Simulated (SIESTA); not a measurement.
# MnAu2O2 in SIESTA: the effect of fixed moment

MnAu2O2, a slab with vacuum:

```xyz
5
Lattice="2.9312 0.0000 0.0000 -1.4656 2.8029 0.0000 0.0000 0.0000 21.1274" Properties=species:S:1:pos:R:3 pbc="T T T"
Au    0.0000    1.4220    7.5000
O     0.0000    1.3433    9.5568
Mn    1.4656    2.1330   10.5637
O     1.4656    0.1197   11.5706
Au    1.4656    0.0410   13.6274
```

Alike in all runs:

```yaml
Program: SIESTA 5.4.2
Task: single point
Functional: PBE
Potentials_or_basis: PseudoDojo 0.4 standard (PBE files)
Basis: DZP (energy shift 0.003 Ry; two zetas on semicore shells)
Grid_cutoff: 800 Ry
Energy_shift: 0.003 Ry
k_mesh: 10 × 10 × 1
Occupations: fermi-dirac, width 0.05 eV
Spin: collinear spin, ferromagnetic start
Starting_moments: "[0.0, 0.0, 4.0, 0.0, 0.0] μB"
```

```tsv
fixed moment	energy over the lowest run (meV/atom)	largest force (eV/Å)
1	?	?
2	69.4	2.23
3	0.0	2.05
4	8.6	1.96
5	85.7	1.67
```

Q: What does the run with fixed moment 1 give?

A: Energy over the lowest run 158.3 meV/atom; largest force 2.44 eV/Å.

Worked out: A parabola through the other rows of the energy over the lowest run, of slope -177 meV/atom per unit of fixed moment there, extrapolates to 209.7 meV/atom, against the run's 158.3. A parabola through the other rows of the largest force, of slope -0.0395 eV/Å per unit of fixed moment there, extrapolates to 2.28 eV/Å, against the run's 2.44.

Caveats: the total moment is fixed, so each spin has its own Fermi level; only a ferromagnetic start was run, and an antiferromagnetic order may lie lower in energy (some runs); the moment is held away from its start (some runs).

Time and hardware: 5 timed runs behind this (PBE single point; inputs of 5 atoms) took 98 s to 3.1 min of wall time each (median 1.8 min), on one thread of Arm Neoverse V2. Launch command of the longest: `siesta < MnAu2O2.fdf > MnAu2O2.out 2>&1`. The hosts were shared with other jobs, which can slow a run.
